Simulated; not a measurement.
**CO on a C(110) slab cut from the Fd-3m phase: a probe moved over the surface at fixed height**

A grid of calculations on CO on a C(110) slab cut from the Fd-3m phase (40 atoms of substrate and one adsorbate in a 2 × 2 cell), to see where the energy is lowest and how it rises around there.

Method: DFT PBE+D3(BJ), scalar-relativistic, plane waves, PAW.

4 further runs of the same task are left out: 4 set aside as unsound or not needed.

## (1) The system as given

Symmetry: Fd-3m, No. 227, cubic system. The conventional cell has a = 3.557 Å, b = 3.557 Å, c = 3.557 Å, α = 90.00°, β = 90.00°, γ = 90.00°. C (site symmetry -43m) is surrounded by 4 C at 1.54 Å.

Structure file:

```xyz
2
Lattice="0.0000 1.7785 1.7785 1.7785 0.0000 1.7785 1.7785 1.7785 0.0000" Properties=species:S:1:pos:R:3 pbc="T T T"
C     1.7785    1.7785    1.7785
C     2.6678    2.6678    2.6678
```

This cell was relaxed beforehand with the same method: volume 5.63 Å³/atom, gap on the mesh 4.18 eV.

## (2) The grid

Atoms count from 1 in the order of the input.

CO (O end down) is moved over the surface cell at a fixed height above a rigid substrate; the origin of the map has the adsorbate above C33; the height is held at 3.20 Å.

- position of O41 along the first surface vector, from above C33: 4 values from 0.00 to 0.75, periodic
- position of O41 along the second surface vector, from above C33: 4 values from 0.00 to 0.75, periodic

Nothing else is relaxed. Points are written as (first, second).

The two vectors of the plane (Å): (2.515, 0.000, 0.000); (0.000, 3.557, 0.000).

Of the runs on the grid, 8 are shown in the steps below; the others differ only in the two coordinates.

## (3) Grid point (0/4, 0/4) of the map's two axes

A dipole layer in the vacuum cancels the field that periodic copies would set up if the slab's two faces differ.

Input file input.yaml:

```yaml
crystal:
  lattice:
    - [5.0304222917, 0.0, 0.0]
    - [0.0, 7.1140914293, 0.0]
    - [0.0, 0.0, 23.8251415892]
  atoms:
    - { symbol: C, position: [0.25, 0.0, 0.1678898732] }
    - { symbol: C, position: [0.25, 0.5, 0.1678898732] }
    - { symbol: C, position: [0.75, 0.0, 0.1678898732] }
    - { symbol: C, position: [0.75, 0.5, 0.1678898732] }
    - { symbol: C, position: [0.0, 0.125, 0.1678898732] }
    - { symbol: C, position: [0.0, 0.625, 0.1678898732] }
    - { symbol: C, position: [0.5, 0.125, 0.1678898732] }
    - { symbol: C, position: [0.5, 0.625, 0.1678898732] }
    - { symbol: C, position: [0.0, 0.25, 0.2206746833] }
    - { symbol: C, position: [0.0, 0.75, 0.2206746833] }
    - { symbol: C, position: [0.5, 0.25, 0.2206746833] }
    - { symbol: C, position: [0.5, 0.75, 0.2206746833] }
    - { symbol: C, position: [0.25, 0.375, 0.2206746833] }
    - { symbol: C, position: [0.25, 0.875, 0.2206746833] }
    - { symbol: C, position: [0.75, 0.375, 0.2206746833] }
    - { symbol: C, position: [0.75, 0.875, 0.2206746833] }
    - { symbol: C, position: [0.25, 0.0011909171, 0.2733210082] }
    - { symbol: C, position: [0.25, 0.5011909171, 0.2733210082] }
    - { symbol: C, position: [0.75, 0.0011909171, 0.2733210082] }
    - { symbol: C, position: [0.75, 0.5011909171, 0.2733210082] }
    - { symbol: C, position: [0.0, 0.1238090829, 0.2733210082] }
    - { symbol: C, position: [0.0, 0.6238090829, 0.2733210082] }
    - { symbol: C, position: [0.5, 0.1238090829, 0.2733210082] }
    - { symbol: C, position: [0.5, 0.6238090829, 0.2733210082] }
    - { symbol: C, position: [0.0, 0.2547373826, 0.3275705906] }
    - { symbol: C, position: [0.0, 0.7547373826, 0.3275705906] }
    - { symbol: C, position: [0.5, 0.2547373826, 0.3275705906] }
    - { symbol: C, position: [0.5, 0.7547373826, 0.3275705906] }
    - { symbol: C, position: [0.25, 0.3702626174, 0.3275705906] }
    - { symbol: C, position: [0.25, 0.8702626174, 0.3275705906] }
    - { symbol: C, position: [0.75, 0.3702626174, 0.3275705906] }
    - { symbol: C, position: [0.75, 0.8702626174, 0.3275705906] }
    - { symbol: C, position: [0.25, 0.0143353733, 0.372511599] }
    - { symbol: C, position: [0.25, 0.5143353733, 0.372511599] }
    - { symbol: C, position: [0.75, 0.0143353733, 0.372511599] }
    - { symbol: C, position: [0.75, 0.5143353733, 0.372511599] }
    - { symbol: C, position: [0.0, 0.1106646267, 0.372511599] }
    - { symbol: C, position: [0.0, 0.6106646267, 0.372511599] }
    - { symbol: C, position: [0.5, 0.1106646267, 0.372511599] }
    - { symbol: C, position: [0.5, 0.6106646267, 0.372511599] }
    - { symbol: O, position: [0.25, 0.0143353733, 0.5068234975] }
    - { symbol: C, position: [0.25, 0.0143353733, 0.5550918361] }
basis:
  ecutwfc: 420
kpoints:
  mp_grid: { grid: [5, 4, 1] }
hamiltonian:
  xc: pbe
  pseudopotentials: { kind: paw, paw: { folder: soft_1 } }
  dispersion: d3bj
scf:
  occupations: { method: gaussian, width: 0.05 }
output:
  forces: true
  eigenvalues: true
efield:
  axis: 3
  dipole_correction: true
  ramp_width: 0.04
```

The run is started by

```console
> dft run input.yaml --threads 4 --pin off --max-ram 12288MiB --backend cpu --events-out ev --progress --plain --runs-dir out
```

Output (excerpt; [...] marks lines left out):

```text
Warning: RAYON_NUM_THREADS=4 ignored (pool sized by the plan → 4); use --threads N
[...]
Pseudopotentials: kind: paw
Pseudopotential: C, paw, valence charge 4, recommended cutoff 420 eV (normal), <dir>
Pseudopotential: O, paw, valence charge 6, recommended cutoff 420 eV (normal), <dir>
Functional definition: PBE
[...]
Crystal: 42 atoms, lattice volume = 852.628 Å³
Basis set: ecut = 420 eV, 16745 PW (Γ), exchange–correlation on 72×96×320 points (8 copies of the dense FFT grid, shifted against one another)
Bands: 127, of which v1, the nominal top of the filled ones, is band 85 counted from 1 (84 counted from 0)
Symmetry: 2 space group operations
Space group: Pm (ITA 6), of the structure as read, at distance tolerance 9.5e-5 Å
k-points: 9 of 20 (time reversal used)
[...]
SCF iter   1: F=—  HF=-10841.711373 eV  |F-HF|=—  |Δ(HF+E_count)|=         —  Δρ=7.44e-2  dr2=3.98e1  ethr=3.10e-3  p=0.000 e·Å  D=7.79e-8 V/Å  ΔV_dip=-0.00 eV  dr2_dipole=4.37e-1  V_vac-E_F(+/−)=8.38/8.38 eV  ⟨swp⟩=7.2  Hψ=6735  notcnv=0  defer=190
[...]
SCF iter  12: F=-10828.318735 eV  HF=-10828.318735 eV  |F-HF|=7.74e-8  |Δ(HF+E_count)|=   3.14e-7  Δρ=1.39e-6  dr2=2.07e-8  ethr=5.88e-11  p=0.093 e·Å  D=1.98e-2 V/Å  ΔV_dip=-0.47 eV  dr2_dipole=1.29e-9  V_vac-E_F(+/−)=5.56/6.03 eV  ⟨swp⟩=36.8  Hψ=13563  notcnv=0
[...]
SCF converged after 12 iterations
Free energy (F): -10828.318735 eV
[...]
E sigma→0 (E₀):  -10828.313686 eV
Entropy (-TS):   -0.010098 eV (-0.240 meV/atom)
Fermi energy:    -0.333094 eV
Dipole field:    D = 0.019815 V/Å  (p = 0.093367 e·Å, saw-weighted, corrected)
Work function:   Φ+ = 5.5599 eV   Φ− = 6.0320 eV
Levels:          The Fermi level and band energies are counted from a zero that moves with the ramp; work functions are not
[...]
--- Forces (eV/Å), atoms counted from 1 ---
  atom   1  C      0.00000000     4.27212275     0.96654555
  atom   2  C      0.00000000     4.27014615     0.96585594
  atom   3  C      0.00000000     4.27585425     0.96687043
  atom   4  C      0.00000000     4.27071314     0.97017811
  atom   5  C     -0.00160343    -4.27437099     0.96708607
  atom   6  C      0.00006631    -4.27064216     0.96774547
  atom   7  C      0.00160343    -4.27437099     0.96708607
  atom   8  C     -0.00006631    -4.27064216     0.96774547
[...]
--- Band table (eV; the first three rows and the last of 9) ---
[...]
```

Run time: 28 s. Hardware: 4 threads of Intel Xeon Platinum 8259CL at 2.50GHz (Skylake/Cascade Lake), shared host; peak memory 2.4 GiB.

Read from this run: work function 5.56 eV (top face), 6.03 eV (bottom face); dipole along +c 0.093 e·Å per cell.

## (4) Point (0/4, 2/4) of the map's two axes

Changes to input.yaml since step 3:

```diff
@@ -46,4 +46,4 @@
     - { symbol: C, position: [0.5, 0.6106646267, 0.372511599] }
-    - { symbol: O, position: [0.25, 0.0143353733, 0.5068234975] }
-    - { symbol: C, position: [0.25, 0.0143353733, 0.5550918361] }
+    - { symbol: O, position: [0.25, 0.2643353733, 0.5068234975] }
+    - { symbol: C, position: [0.25, 0.2643353733, 0.5550918361] }
 basis:
```

The run is started by

```console
> dft run input.yaml --threads 4 --pin off --max-ram 12288MiB --backend cpu --events-out ev --progress --plain --runs-dir out
```

Output (excerpt; [...] marks lines left out):

```text
[...]
SCF converged after 12 iterations
Free energy (F): -10828.338989 eV
[...]
E sigma→0 (E₀):  -10828.333907 eV
Entropy (-TS):   -0.010164 eV (-0.242 meV/atom)
Fermi energy:    -0.340184 eV
Dipole field:    D = 0.019161 V/Å  (p = 0.090283 e·Å, saw-weighted, corrected)
Work function:   Φ+ = 5.5753 eV   Φ− = 6.0318 eV
Levels:          The Fermi level and band energies are counted from a zero that moves with the ramp; work functions are not
[...]
--- Forces (eV/Å), atoms counted from 1 ---
  atom   1  C      0.00000000     4.27274855     0.96614295
  atom   2  C      0.00000000     4.27309546     0.96706569
  atom   3  C      0.00000000     4.27238117     0.96830295
  atom   4  C      0.00000000     4.27177245     0.96852734
  atom   5  C     -0.00056758    -4.27328994     0.96742461
  atom   6  C      0.00013086    -4.27178836     0.96725671
  atom   7  C      0.00056758    -4.27328994     0.96742461
  atom   8  C     -0.00013086    -4.27178836     0.96725671
[...]
--- Band table (eV; the first three rows and the last of 9) ---
[...]
```

It took 29 s on 4 threads of Intel Xeon Platinum 8259CL at 2.50GHz (Skylake/Cascade Lake), shared host; peak memory 2.4 GiB.

From the log: work function 5.58 eV (top face), 6.03 eV (bottom face); dipole along +c 0.090 e·Å per cell.

## (5) Grid point (2/4, 2/4) of the map's two axes

Changes to input.yaml since step 4:

```diff
@@ -46,4 +46,4 @@
     - { symbol: C, position: [0.5, 0.6106646267, 0.372511599] }
-    - { symbol: O, position: [0.25, 0.2643353733, 0.5068234975] }
-    - { symbol: C, position: [0.25, 0.2643353733, 0.5550918361] }
+    - { symbol: O, position: [0.5, 0.2643353733, 0.5068234975] }
+    - { symbol: C, position: [0.5, 0.2643353733, 0.5550918361] }
 basis:
```

The run is started by

```console
> dft run input.yaml --threads 4 --pin off --max-ram 12288MiB --backend cpu --events-out ev --progress --plain --runs-dir out
```

Output (excerpt; [...] marks lines left out):

```text
[...]
SCF converged after 12 iterations
Free energy (F): -10828.337278 eV
[...]
E sigma→0 (E₀):  -10828.332197 eV
Entropy (-TS):   -0.010162 eV (-0.242 meV/atom)
Fermi energy:    -0.337839 eV
Dipole field:    D = 0.019400 V/Å  (p = 0.091413 e·Å, saw-weighted, corrected)
Work function:   Φ+ = 5.5696 eV   Φ− = 6.0318 eV
Levels:          The Fermi level and band energies are counted from a zero that moves with the ramp; work functions are not
[...]
--- Forces (eV/Å), atoms counted from 1 ---
  atom   1  C     -0.00049406     4.27309550     0.96721140
  atom   2  C     -0.00023358     4.27217566     0.96768349
  atom   3  C      0.00049406     4.27309550     0.96721140
  atom   4  C      0.00023358     4.27217566     0.96768349
  atom   5  C     -0.00000000    -4.27366127     0.96810952
  atom   6  C     -0.00000000    -4.27135305     0.96960810
  atom   7  C     -0.00000000    -4.27328025     0.96647295
  atom   8  C     -0.00000000    -4.27154787     0.96544027
[...]
--- Band table (eV; the first three rows and the last of 9) ---
[...]
```

It took 28 s on 4 threads of Intel Xeon Platinum 8259CL at 2.50GHz (Skylake/Cascade Lake), shared host; peak memory 2.4 GiB.

From the log: work function 5.57 eV (top face), 6.03 eV (bottom face); dipole along +c 0.091 e·Å per cell.

## (6) Point (1/4, 0/4) of the map's two axes

Changes to input.yaml since step 5:

```diff
@@ -46,4 +46,4 @@
     - { symbol: C, position: [0.5, 0.6106646267, 0.372511599] }
-    - { symbol: O, position: [0.5, 0.2643353733, 0.5068234975] }
-    - { symbol: C, position: [0.5, 0.2643353733, 0.5550918361] }
+    - { symbol: O, position: [0.375, 0.0143353733, 0.5068234975] }
+    - { symbol: C, position: [0.375, 0.0143353733, 0.5550918361] }
 basis:
```

The run is started by

```console
> dft run input.yaml --threads 4 --pin off --max-ram 12288MiB --backend cpu --events-out ev --progress --plain --runs-dir out
```

Output (excerpt; [...] marks lines left out):

```text
[...]
SCF converged after 12 iterations
Free energy (F): -10828.319710 eV
[...]
E sigma→0 (E₀):  -10828.314660 eV
Entropy (-TS):   -0.010100 eV (-0.240 meV/atom)
Fermi energy:    -0.334584 eV
Dipole field:    D = 0.019663 V/Å  (p = 0.092650 e·Å, saw-weighted, corrected)
Work function:   Φ+ = 5.5635 eV   Φ− = 6.0320 eV
Levels:          The Fermi level and band energies are counted from a zero that moves with the ramp; work functions are not
[...]
--- Forces (eV/Å), atoms counted from 1 ---
  atom   1  C      0.00181655     4.27279720     0.96681943
  atom   2  C     -0.00058497     4.27025648     0.96621092
  atom   3  C      0.00384850     4.27550142     0.96702265
  atom   4  C     -0.00086728     4.27070729     0.96924516
  atom   5  C     -0.00387847    -4.27498400     0.96678757
  atom   6  C      0.00067314    -4.27063806     0.96891417
  atom   7  C     -0.00160842    -4.27307108     0.96702455
  atom   8  C      0.00060183    -4.27083167     0.96708840
[...]
--- Band table (eV; the first three rows and the last of 11) ---
[...]
```

Run time: 36 s. Hardware: 4 threads of Intel Xeon Platinum 8259CL at 2.50GHz (Skylake/Cascade Lake), shared host; peak memory 2.5 GiB.

Read from this run: work function 5.56 eV (top face), 6.03 eV (bottom face); dipole along +c 0.093 e·Å per cell.

[end of part 1 of 2]
